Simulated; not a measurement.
# The tungsten atom (quintet): the correlation ladder, def2-TZVPP, part 2 of 2

Gaussian basis; def2-TZVPP, core rule «outside noble gas», up to 4 orbitals frozen. Earlier steps stand in the parts before.

## 8. CASSCF and MRCISD+Q, 6 electrons in 6 orbitals

in.yaml reads:

```yaml
crystal:
  periodic: [false, false, false]
  atoms:
    - {symbol: W, position_ang: [0.000000, 0.000000, 0.000000]}
basis:
  gaussian: {orbitals: def2-TZVPP}
magnetization: {spin_polarized: false, initial_magnetization: 4}
correlation: {method: fic_mrcisd_q, electrons: outside_noble_gas, active_space: {window: {electrons: 6, orbitals: 6}, shells: [{species: W, l: s, shell: 6}, {species: W, l: d, shell: 5}]}}
```

Command:

```
> dft run in.yaml --threads 1 --pin off --events-out ev --progress --plain --max-ram 2393MiB
```

The program printed (excerpt; [...] marks lines left out):

```text
Functional definition: HF
  name "HF"
  cite "Fock, Z. Phys. 61, 126 (1930) doi:10.1007/BF01340294"
  parent pbe
[...]
588 factors; integrals over basis functions are off by at most 2.2e-8 eV
[...]
mean field -1804.40143440 eV, -66.3105296472 hartree, gradient 9.9e-7 eV, S^2 6.000000; 10 other end points of the search recorded, 0 dependent functions left out
reference -1804.40143440 eV, -66.3105296472 hartree; 9, 5 occupied and 47, 51 virtual orbitals, 588 factors
state -1804.62089937 eV, -66.3185948357 hartree
contracted CI cycle   1: correlation 0.00000000 eV, 0.0000000000 hartree, residual 1.29e1 eV
contracted CI cycle   2: correlation -2.63583741 eV, -0.0968652383 hartree, residual 1.97e0 eV
contracted CI cycle   3: correlation -2.74243858 eV, -0.1007827589 hartree, residual 7.37e-1 eV
contracted CI cycle   4: correlation -2.75888477 eV, -0.1013871451 hartree, residual 2.40e-1 eV
contracted CI cycle   5: correlation -2.76028848 eV, -0.1014387305 hartree, residual 7.84e-2 eV
contracted CI cycle   6: correlation -2.76043380 eV, -0.1014440711 hartree, residual 2.53e-2 eV
contracted CI cycle   7: correlation -2.76045106 eV, -0.1014447053 hartree, residual 8.79e-3 eV
contracted CI cycle   8: correlation -2.76045294 eV, -0.1014447745 hartree, residual 3.24e-3 eV
contracted CI cycle   9: correlation -2.76045313 eV, -0.1014447815 hartree, residual 7.92e-4 eV
contracted CI cycle  10: correlation -2.76045315 eV, -0.1014447820 hartree, residual 2.40e-4 eV
state -1804.62089937 eV, -66.3185948357 hartree; corrected -1807.60062272 eV, -66.4280976493 hartree
Total energy: -1807.60062272 eV, -66.4280976493 hartree
Checks for a lower state left out: starts, orbital_swaps
```

It took 2.1 s on 1 thread of Intel Xeon 6975P-C, shared host.

From the report: 8 determinants; active occupations 1.91, 1.00, 1.00, 1.00, 0.99, 0.10.

## 9. CASSCF and MRCISD+Q(relaxed), 6 electrons in 6 orbitals

in.yaml reads:

```yaml
crystal:
  periodic: [false, false, false]
  atoms:
    - {symbol: W, position_ang: [0.000000, 0.000000, 0.000000]}
basis:
  gaussian: {orbitals: def2-TZVPP}
magnetization: {spin_polarized: false, initial_magnetization: 4}
correlation: {method: fic_mrcisd_q_relaxed, electrons: outside_noble_gas, active_space: {window: {electrons: 6, orbitals: 6}, shells: [{species: W, l: s, shell: 6}, {species: W, l: d, shell: 5}]}}
```

The command is unchanged.

The program printed (excerpt; [...] marks lines left out):

```text
Functional definition: HF
  name "HF"
  cite "Fock, Z. Phys. 61, 126 (1930) doi:10.1007/BF01340294"
  parent pbe
[...]
588 factors; integrals over basis functions are off by at most 2.2e-8 eV
[...]
mean field -1804.40143440 eV, -66.3105296472 hartree, gradient 9.9e-7 eV, S^2 6.000000; 10 other end points of the search recorded, 0 dependent functions left out
reference -1804.40143440 eV, -66.3105296472 hartree; 9, 5 occupied and 47, 51 virtual orbitals, 588 factors
state -1804.62089937 eV, -66.3185948357 hartree
contracted CI cycle   1: correlation 0.00000000 eV, 0.0000000000 hartree, residual 1.29e1 eV
contracted CI cycle   2: correlation -2.63583741 eV, -0.0968652383 hartree, residual 1.98e0 eV
contracted CI cycle   3: correlation -2.74203537 eV, -0.1007679412 hartree, residual 7.85e-1 eV
contracted CI cycle   4: correlation -2.75877656 eV, -0.1013831687 hartree, residual 3.78e-1 eV
contracted CI cycle   5: correlation -2.76201718 eV, -0.1015022592 hartree, residual 1.39e-1 eV
contracted CI cycle   6: correlation -2.76250327 eV, -0.1015201225 hartree, residual 4.76e-2 eV
contracted CI cycle   7: correlation -2.76255544 eV, -0.1015220399 hartree, residual 1.79e-2 eV
contracted CI cycle   8: correlation -2.76256405 eV, -0.1015223562 hartree, residual 8.82e-3 eV
contracted CI cycle   9: correlation -2.76256585 eV, -0.1015224224 hartree, residual 3.08e-3 eV
contracted CI cycle  10: correlation -2.76256609 eV, -0.1015224313 hartree, residual 1.02e-3 eV
state -1804.62089937 eV, -66.3185948357 hartree; corrected -1807.60362302 eV, -66.4282079084 hartree
Total energy: -1807.60362302 eV, -66.4282079084 hartree
Checks for a lower state left out: starts, orbital_swaps
```

Wall time 1.7 s (1 thread of Intel Xeon 6975P-C, shared host).

From the report: 8 determinants; active occupations 1.91, 1.00, 1.00, 1.00, 0.99, 0.10.

## 10. CASSCF and NEVPT4(SD), 6 electrons in 6 orbitals

in.yaml reads:

```yaml
crystal:
  periodic: [false, false, false]
  atoms:
    - {symbol: W, position_ang: [0.000000, 0.000000, 0.000000]}
basis:
  gaussian: {orbitals: def2-TZVPP}
magnetization: {spin_polarized: false, initial_magnetization: 4}
correlation: {method: fic_nevpt4_sd, electrons: outside_noble_gas, active_space: {window: {electrons: 6, orbitals: 6}, shells: [{species: W, l: s, shell: 6}, {species: W, l: d, shell: 5}]}}
```

Same command.

The program printed (excerpt; [...] marks lines left out):

```text
Functional definition: HF
  name "HF"
  cite "Fock, Z. Phys. 61, 126 (1930) doi:10.1007/BF01340294"
  parent pbe
[...]
588 factors; integrals over basis functions are off by at most 2.2e-8 eV
[...]
mean field -1804.40143440 eV, -66.3105296472 hartree, gradient 9.9e-7 eV, S^2 6.000000; 10 other end points of the search recorded, 0 dependent functions left out
reference -1804.40143440 eV, -66.3105296472 hartree; 9, 5 occupied and 47, 51 virtual orbitals, 588 factors
state -1804.62089937 eV, -66.3185948357 hartree
state -1804.62089937 eV, -66.3185948357 hartree; corrected -1807.44857265 eV, -66.4225099121 hartree
Total energy: -1807.44857265 eV, -66.4225099121 hartree
Checks for a lower state left out: starts, orbital_swaps
```

It took 1.6 s on 1 thread of Intel Xeon 6975P-C, shared host.

From the report: 8 determinants; active occupations 1.91, 1.00, 1.00, 1.00, 0.99, 0.10.

## 11. CASSCF and NEVPT2, 6 electrons in 6 orbitals

in.yaml reads:

```yaml
crystal:
  periodic: [false, false, false]
  atoms:
    - {symbol: W, position_ang: [0.000000, 0.000000, 0.000000]}
basis:
  gaussian: {orbitals: def2-TZVPP}
magnetization: {spin_polarized: false, initial_magnetization: 4}
correlation: {method: sc_nevpt2, electrons: outside_noble_gas, active_space: {window: {electrons: 6, orbitals: 6}, shells: [{species: W, l: s, shell: 6}, {species: W, l: d, shell: 5}]}}
```

Launched as before.

The program printed (excerpt; [...] marks lines left out):

```text
Functional definition: HF
  name "HF"
  cite "Fock, Z. Phys. 61, 126 (1930) doi:10.1007/BF01340294"
  parent pbe
[...]
588 factors; integrals over basis functions are off by at most 2.2e-8 eV
[...]
mean field -1804.40143440 eV, -66.3105296472 hartree, gradient 9.9e-7 eV, S^2 6.000000; 10 other end points of the search recorded, 0 dependent functions left out
reference -1804.40143440 eV, -66.3105296472 hartree; 9, 5 occupied and 47, 51 virtual orbitals, 588 factors
state -1804.62089937 eV, -66.3185948357 hartree
state -1804.62089937 eV, -66.3185948357 hartree; corrected -1806.76245825 eV, -66.3972956730 hartree
Total energy: -1806.76245825 eV, -66.3972956730 hartree
Checks for a lower state left out: starts, orbital_swaps
```

Run time: 1.1 s. Hardware: 1 thread of Intel Xeon 6975P-C, shared host.

From the report: 8 determinants; active occupations 1.91, 1.00, 1.00, 1.00, 0.99, 0.10.

## 12. Natural occupations

Natural occupations of the CASSCF valence state about the gap (report; correlated orbitals 1 to 6): 1.912, 1.000, 1.000, 1.000, 0.985, 0.103. The count of effectively unpaired electrons, Σ n²(2 − n)², is 4.07; a single determinant of this spin has 4.

## 13. Misses and costs

No level here is safe as a reference; RCCSDT(Q) serves as a yardstick only. Rows without a time come out of other runs: HF, MP2 and CCSD of CCSD(T), CCSDT of CCSDT(Q), CASSCF and MRCISD of the multireference runs.

Differences are taken before rounding.

```
                   method  energy from the lowest RHF (kcal/mol)  from RCCSDT(Q) (kcal/mol)   time
                      RHF                                   0.00                     +74.23       
                      UHF                                  -6.97                     +67.27       
                     RMP2                                 -61.65                     +12.59       
                     UMP2                                 -64.39                      +9.85       
                     CISD                                 -67.24                      +7.00  2.7 s
                    RCCSD                                 -69.62                      +4.61       
                    UCCSD                                 -72.57                      +1.67       
                 RCCSD(T)                                 -73.19                      +1.04  5.5 s
                 UCCSD(T)                                 -75.94                      -1.71  6.5 s
                   RCCSDT                                 -73.98                      +0.25       
                   UCCSDT                                 -75.98                      -1.74       
                RCCSDT(Q)                                 -74.23                          0   17 s
                UCCSDT(Q)                                 -76.40                      -2.17   30 s
           CASSCF valence                                  -5.06                     +69.17       
           NEVPT2 valence                                 -54.45                     +19.79  1.1 s
       NEVPT4(SD) valence                                 -70.27                      +3.97  1.6 s
           MRCISD valence                                 -68.72                      +5.52       
         MRCISD+Q valence                                 -73.77                      +0.46  2.1 s
MRCISD+Q(relaxed) valence                                 -73.84                      +0.39  1.7 s
```

Among the levels timed on like hardware and quicker than the yardstick, those that no quicker one beats, quickest first: NEVPT2 valence (1.1 s, +19.79 kcal/mol); NEVPT4(SD) valence (1.6 s, +3.97 kcal/mol); MRCISD+Q(relaxed) valence (1.7 s, +0.39 kcal/mol).

## 14. Summary of results

What follows sums up all 2 parts.

| quantity | value |
| --- | --- |
| RCCSDT(Q) below the RHF energy | -3.2191 eV |
| RMP2 from RCCSDT(Q) | +12.59 kcal/mol |
| UMP2 from RCCSDT(Q) | +9.85 kcal/mol |
| RCCSD from RCCSDT(Q) | +4.61 kcal/mol |
| RCCSD(T) from RCCSDT(Q) | +1.04 kcal/mol |
| UCCSD(T) from RCCSDT(Q) | -1.71 kcal/mol |
| UCCSDT(Q) from RCCSDT(Q) | -2.17 kcal/mol |
| NEVPT2 valence from RCCSDT(Q) | +19.79 kcal/mol |
| NEVPT4(SD) valence from RCCSDT(Q) | +3.97 kcal/mol |
| MRCISD+Q valence from RCCSDT(Q) | +0.46 kcal/mol |
| T1 diagnostic | 0.068 |
| effectively unpaired electrons | 4.07 |

In words: RCCSD(T) lands +1.04 kcal/mol from the yardstick (1.4 % of the correlation energy). CCSD(T) misses by +1.04 kcal/mol on the restricted determinant and by -1.71 kcal/mol on the unrestricted one; the two need not hold the same state or core. The occupations are near whole numbers, but T1 = 0.068 shows that the orbitals relax strongly. Coupled cluster took another determinant than the lowest Hartree-Fock one. Warnings: spin contamination; coupled cluster took another determinant than the lowest; large T1 diagnostic.
